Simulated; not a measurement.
# The first electron to leave Bk⁵⁺

Aim: remove one electron from each of the outer sub-shells of Bk⁵⁺ ([Hg] 5f7 6p5) in turn, let the ion relax, and find the cheapest removal. The parent's configuration is the lowest that an earlier search found at this level.

The numbers are computed with a radial shooting solver on a logarithmic mesh, Libxc functionals (non-relativistic Kohn-Sham, PBE, spin-polarised, spherical densities, point nucleus; open shells are filled with parallel spins first), except any that are marked as measured or tabulated.

8 further runs of the same task are left out: 1 that didn't finish, 7 set aside as unsound or not needed.

**1. What is computed**

```
element       : berkelium (Z = 97)
charge        : +5
electrons     : 92
configuration : [Hg] 5f7 6p5
```

Outer shells as boxes (Hund's rule):

Bk⁵⁺
```
[Hg] core
5f [↑ ][↑ ][↑ ][↑ ][↑ ][↑ ][↑ ]
6p [↑↓][↑↓][↑ ]
```

In the logs a row gives level, spin channel, occupation and eigenvalue; Etot, Ekin, Encl (electron-nucleus), Eh (Hartree) and Exc are energies, all in hartree; err is the last residual, it the number of iterations.

**2. The parent, Bk⁵⁺**

From an earlier run at this level the parent has E = -29098.980892 hartree and these outer levels (eV):

```
  level  occupation  energy (eV)
  5d up           5      -189.88
5d down           5      -184.79
  6s up           1      -92.809
6s down           1      -88.956
  6p up           3      -75.460
  5f up           7      -72.552
6p down           2      -72.144
5f down           0      -67.341
```

**3. Remove 6p: [Hg] 5f7 6p4**

Settings of this run:

```text
Z 97
configuration [Hg] 5f7 6p4
relativity non-relativistic
functional pbe,pbe
spin polarised
nucleus point
```

Log:

```text
1s      1   1.0000       -4123.63785721
2s      1   1.0000        -725.22587280
2p      1   3.0000        -703.03305925
3s      1   1.0000        -188.00480597
3p      1   3.0000        -177.02043625
3d      1   5.0000        -156.49472276
4s      1   1.0000         -50.74875739
4p      1   3.0000         -45.58178771
4d      1   5.0000         -35.92254126
4f      1   7.0000         -22.46632557
5s      1   1.0000         -13.28739322
5p      1   3.0000         -11.21423517
5d      1   5.0000          -7.54592220
5f      1   7.0000          -3.22357161
6s      1   1.0000          -3.93567572
6p      1   3.0000          -3.28215870
1s      2   1.0000       -4123.63445125
2s      2   1.0000        -725.22053547
2p      2   3.0000        -703.02816490
3s      2   1.0000        -187.95166778
3p      2   3.0000        -176.97095417
3d      2   5.0000        -156.45782031
4s      2   1.0000         -50.72647086
4p      2   3.0000         -45.55781783
4d      2   5.0000         -35.89413048
4f      2   7.0000         -22.42326845
5s      2   1.0000         -13.11204444
5p      2   3.0000         -11.03208650
5d      2   5.0000          -7.34997792
5f      2   0.0000          -3.01213275
6s      2   1.0000          -3.74909729
6p      2   1.0000          -3.11330211
Etot -29096.09908794396
Ekin 29090.743675139744
Encl -68780.46904533697
Eh 11066.2526850496
Exc -472.62640279633615
err 1.2698753672051975e-08
it 14
```

E − E(parent) = 78.418 eV.

**4. Remove 5f: [Hg] 5f6 6p5**

Settings of this run:

```text
Z 97
configuration [Hg] 5f6 6p5
relativity non-relativistic
functional pbe,pbe
spin polarised
nucleus point
```

Log:

```text
1s      1   1.0000       -4123.81834619
2s      1   1.0000        -725.43002149
2p      1   3.0000        -703.23264150
3s      1   1.0000        -188.22224517
3p      1   3.0000        -177.23754024
3d      1   5.0000        -156.71183435
4s      1   1.0000         -50.95816008
4p      1   3.0000         -45.79103211
4d      1   5.0000         -36.13188481
4f      1   7.0000         -22.67769201
5s      1   1.0000         -13.46655816
5p      1   3.0000         -11.38891176
5d      1   5.0000          -7.70843662
5f      1   6.0000          -3.34756508
6s      1   1.0000          -3.98764736
6p      1   3.0000          -3.32408140
1s      2   1.0000       -4123.81659880
2s      2   1.0000        -725.42582144
2p      2   3.0000        -703.22930795
3s      2   1.0000        -188.17558086
3p      2   3.0000        -177.19432764
3d      2   5.0000        -156.67979615
4s      2   1.0000         -50.93960953
4p      2   3.0000         -45.77108373
4d      2   5.0000         -36.10801059
4f      2   7.0000         -22.64071225
5s      2   1.0000         -13.31347858
5p      2   3.0000         -11.23018038
5d      2   5.0000          -7.53929027
5f      2   0.0000          -3.17374130
6s      2   1.0000          -3.85876464
6p      2   2.0000          -3.21165703
Etot -29095.97695059165
Ekin 29090.612683478892
Encl -68763.3227405468
Eh 11048.848097745078
Exc -472.1149912688076
err 1.4519366633564807e-08
it 14
```

E − E(parent) = 81.741 eV.

**5. Remove 6s: [Xe] 4f14 5d10 5f7 6s1 6p5**

Settings of this run:

```text
Z 97
configuration [Xe] 4f14 5d10 5f7 6s1 6p5
relativity non-relativistic
functional pbe,pbe
spin polarised
nucleus point
```

Log:

```text
1s      1   1.0000       -4123.66973742
2s      1   1.0000        -725.25804078
2p      1   3.0000        -703.06461024
3s      1   1.0000        -188.03770712
3p      1   3.0000        -177.05315229
3d      1   5.0000        -156.52735072
4s      1   1.0000         -50.78214458
4p      1   3.0000         -45.61512674
4d      1   5.0000         -35.95587299
4f      1   7.0000         -22.49965715
5s      1   1.0000         -13.32028848
5p      1   3.0000         -11.24702860
5d      1   5.0000          -7.57828619
5f      1   7.0000          -3.25267873
6s      1   1.0000          -3.95516029
6p      1   3.0000          -3.29890756
1s      2   1.0000       -4123.66584138
2s      2   1.0000        -725.25213680
2p      2   3.0000        -703.05971308
3s      2   1.0000        -187.98393616
3p      2   3.0000        -177.00326913
3d      2   5.0000        -156.49015370
4s      2   1.0000         -50.75917898
4p      2   3.0000         -45.59055037
4d      2   5.0000         -35.92687716
4f      2   7.0000         -22.45599869
5s      2   1.0000         -13.14306033
5p      2   3.0000         -11.06270667
5d      2   5.0000          -7.37929383
5f      2   0.0000          -3.03717549
6s      2   0.0000          -3.76757528
6p      2   2.0000          -3.13153379
Etot -29095.46315694409
Ekin 29090.111654282457
Encl -68776.39918126373
Eh 11063.407916994964
Exc -472.5835469577874
err 1.4010094257459705e-08
it 14
```

E − E(parent) = 95.722 eV.

**6. Remove 5d: [Xe] 4f14 5d9 5f7 6s2 6p5**

Settings of this run:

```text
Z 97
configuration [Xe] 4f14 5d9 5f7 6s2 6p5
relativity non-relativistic
functional pbe,pbe
spin polarised
nucleus point
```

Log:

```text
1s      1   1.0000       -4124.00212338
2s      1   1.0000        -725.60015139
2p      1   3.0000        -703.40845486
3s      1   1.0000        -188.35098382
3p      1   3.0000        -177.36751267
3d      1   5.0000        -156.84777007
4s      1   1.0000         -51.07893231
4p      1   3.0000         -45.91244409
4d      1   5.0000         -36.25497613
4f      1   7.0000         -22.79890770
5s      1   1.0000         -13.57088355
5p      1   3.0000         -11.49002503
5d      1   5.0000          -7.80107060
5f      1   7.0000          -3.41503641
6s      1   1.0000          -4.01177810
6p      1   3.0000          -3.34332638
1s      2   1.0000       -4124.00011302
2s      2   1.0000        -725.58468025
2p      2   3.0000        -703.39646514
3s      2   1.0000        -188.29075012
3p      2   3.0000        -177.31161476
3d      2   5.0000        -156.80267814
4s      2   1.0000         -51.05042799
4p      2   3.0000         -45.88161337
4d      2   5.0000         -36.21771629
4f      2   7.0000         -22.74574953
5s      2   1.0000         -13.35016326
5p      2   3.0000         -11.26313914
5d      2   4.0000          -7.56443608
5f      2   0.0000          -3.18457916
6s      2   1.0000          -3.86150624
6p      2   2.0000          -3.21420907
Etot -29091.806060361807
Ekin 29086.4592533205
Encl -68745.69465502666
Eh 11039.513759239366
Exc -472.0844178950124
err 1.6347462743132335e-08
it 14
```

E − E(parent) = 195.24 eV.

**7. Ion rearranged (move 5f to 7s after a removal): [Hg] 5f6 6p4 7s1**

Settings of this run:

```text
Z 97
configuration [Hg] 5f6 6p4 7s1
relativity non-relativistic
functional pbe,pbe
spin polarised
nucleus point
```

Log:

```text
1s      1   1.0000       -4124.04279008
2s      1   1.0000        -725.64788590
2p      1   3.0000        -703.45187909
3s      1   1.0000        -188.43650063
3p      1   3.0000        -177.45217324
3d      1   5.0000        -156.92670925
4s      1   1.0000         -51.17049944
4p      1   3.0000         -46.00349282
4d      1   5.0000         -36.34441317
4f      1   7.0000         -22.89020894
5s      1   1.0000         -13.67445380
5p      1   3.0000         -11.59644323
5d      1   5.0000          -7.91494525
5f      1   6.0000          -3.54730303
6s      1   1.0000          -4.16326988
6p      1   3.0000          -3.48966367
7s      1   1.0000          -1.85388355
1s      2   1.0000       -4124.03843545
2s      2   1.0000        -725.64234708
2p      2   3.0000        -703.44651776
3s      2   1.0000        -188.38790009
3p      2   3.0000        -177.40675916
3d      2   5.0000        -156.89264584
4s      2   1.0000         -51.14907258
4p      2   3.0000         -45.98048271
4d      2   5.0000         -36.31738692
4f      2   7.0000         -22.85006391
5s      2   1.0000         -13.51382271
5p      2   3.0000         -11.42975462
5d      2   5.0000          -7.73575157
5f      2   0.0000          -3.35152949
6s      2   1.0000          -3.98266848
6p      2   1.0000          -3.32251878
7s      2   0.0000          -1.76533883
Etot -29094.516457660415
Ekin 29089.188329865145
Encl -68741.95617876988
Eh 11030.126649385358
Exc -471.8752581410421
err 1.2073169062687202e-08
it 14
```

E − E(parent) = 121.48 eV.

**8. Ion rearranged (move 5f to 7p after a removal): [Hg] 5f6 6p4 7p1**

Settings of this run:

```text
Z 97
configuration [Hg] 5f6 6p4 7p1
relativity non-relativistic
functional pbe,pbe
spin polarised
nucleus point
```

Log:

```text
1s      1   1.0000       -4124.06748269
2s      1   1.0000        -725.67284037
2p      1   3.0000        -703.47679403
3s      1   1.0000        -188.46179866
3p      1   3.0000        -177.47748317
3d      1   5.0000        -156.95201386
4s      1   1.0000         -51.19587434
4p      1   3.0000         -46.02887879
4d      1   5.0000         -36.36981120
4f      1   7.0000         -22.91562874
5s      1   1.0000         -13.69954059
5p      1   3.0000         -11.62146640
5d      1   5.0000          -7.93980202
5f      1   6.0000          -3.57158912
6s      1   1.0000          -4.18587339
6p      1   3.0000          -3.51098804
7p      1   1.0000          -1.63100203
1s      2   1.0000       -4124.06322937
2s      2   1.0000        -725.66745301
2p      2   3.0000        -703.47139028
3s      2   1.0000        -188.41327373
3p      2   3.0000        -177.43207155
3d      2   5.0000        -156.91794496
4s      2   1.0000         -51.17457049
4p      2   3.0000         -46.00596229
4d      2   5.0000         -36.34286331
4f      2   7.0000         -22.87554250
5s      2   1.0000         -13.53901008
5p      2   3.0000         -11.45491213
5d      2   5.0000          -7.76082905
5f      2   0.0000          -3.37616897
6s      2   1.0000          -4.00587437
6p      2   1.0000          -3.34498948
7p      2   0.0000          -1.54501561
Etot -29094.279495671326
Ekin 29088.953414266853
Encl -68739.24369480621
Eh 11027.855132165465
Exc -471.8443472974383
err 1.231803619908891e-09
it 15
```

E − E(parent) = 127.93 eV.

**9. Ion rearranged (move 5f to 6d after a removal): [Hg] 5f6 6p4 6d1**

Settings of this run:

```text
Z 97
configuration [Hg] 5f6 6p4 6d1
relativity non-relativistic
functional pbe,pbe
spin polarised
nucleus point
```

Log:

```text
1s      1   1.0000       -4123.90098094
2s      1   1.0000        -725.50418968
2p      1   3.0000        -703.30773293
3s      1   1.0000        -188.29582093
3p      1   3.0000        -177.31130547
3d      1   5.0000        -156.78527917
4s      1   1.0000         -51.03202069
4p      1   3.0000         -45.86502913
4d      1   5.0000         -36.20594346
4f      1   7.0000         -22.75178314
5s      1   1.0000         -13.54024359
5p      1   3.0000         -11.46229900
5d      1   5.0000          -7.78118257
5f      1   6.0000          -3.41894496
6s      1   1.0000          -4.05637051
6p      1   3.0000          -3.39031549
6d      1   1.0000          -2.32694961
1s      2   1.0000       -4123.89739062
2s      2   1.0000        -725.49745108
2p      2   3.0000        -703.30158237
3s      2   1.0000        -188.24727153
3p      2   3.0000        -177.26597742
3d      2   5.0000        -156.75079804
4s      2   1.0000         -51.01047126
4p      2   3.0000         -45.84182481
4d      2   5.0000         -36.17848291
4f      2   7.0000         -22.71124023
5s      2   1.0000         -13.37884840
5p      2   3.0000         -11.29504438
5d      2   5.0000          -7.60164270
5f      2   0.0000          -3.22074238
6s      2   1.0000          -3.86326851
6p      2   1.0000          -3.20943086
6d      2   0.0000          -2.18257713
Etot -29095.06461043706
Ekin 29089.721428733417
Encl -68755.191736022
Eh 11042.528087412205
Exc -472.12239056068904
err 1.0141183471328309e-08
it 14
```

E − E(parent) = 106.57 eV.

**10. All runs together**

```
                                          case         final configuration  Δ-SCF (eV)  −ε of the level emptied (eV)
                                     remove 6p                [Hg] 5f7 6p4      78.418                        72.144
                                     remove 5f                [Hg] 5f6 6p5      81.741                        72.552
                                     remove 6s  [Xe] 4f14 5d10 5f7 6s1 6p5      95.722                        88.956
ion rearranged (move 5f to 6d after a removal)            [Hg] 5f6 6p4 6d1      106.57                             -
ion rearranged (move 5f to 7s after a removal)            [Hg] 5f6 6p4 7s1      121.48                             -
ion rearranged (move 5f to 7p after a removal)            [Hg] 5f6 6p4 7p1      127.93                             -
                                     remove 5d   [Xe] 4f14 5d9 5f7 6s2 6p5      195.24                        184.79
```

The 6p electron leaves first, at 78.418 eV; the next cheapest, 5f, costs 81.741 eV. 6p is also the highest occupied level of the parent. NIST lists 70 eV (theoretical); its ground configuration differs from the one found lowest here for the parent and the ion. Relativity is left out here, which matters for elements this heavy. Open shells are spherical and high-spin; term and fine-structure splittings are not resolved.

Timing: 8 timed runs behind this took 0.23 to 0.26 s of wall time each (median 0.24 s), on one thread (processor not recorded).
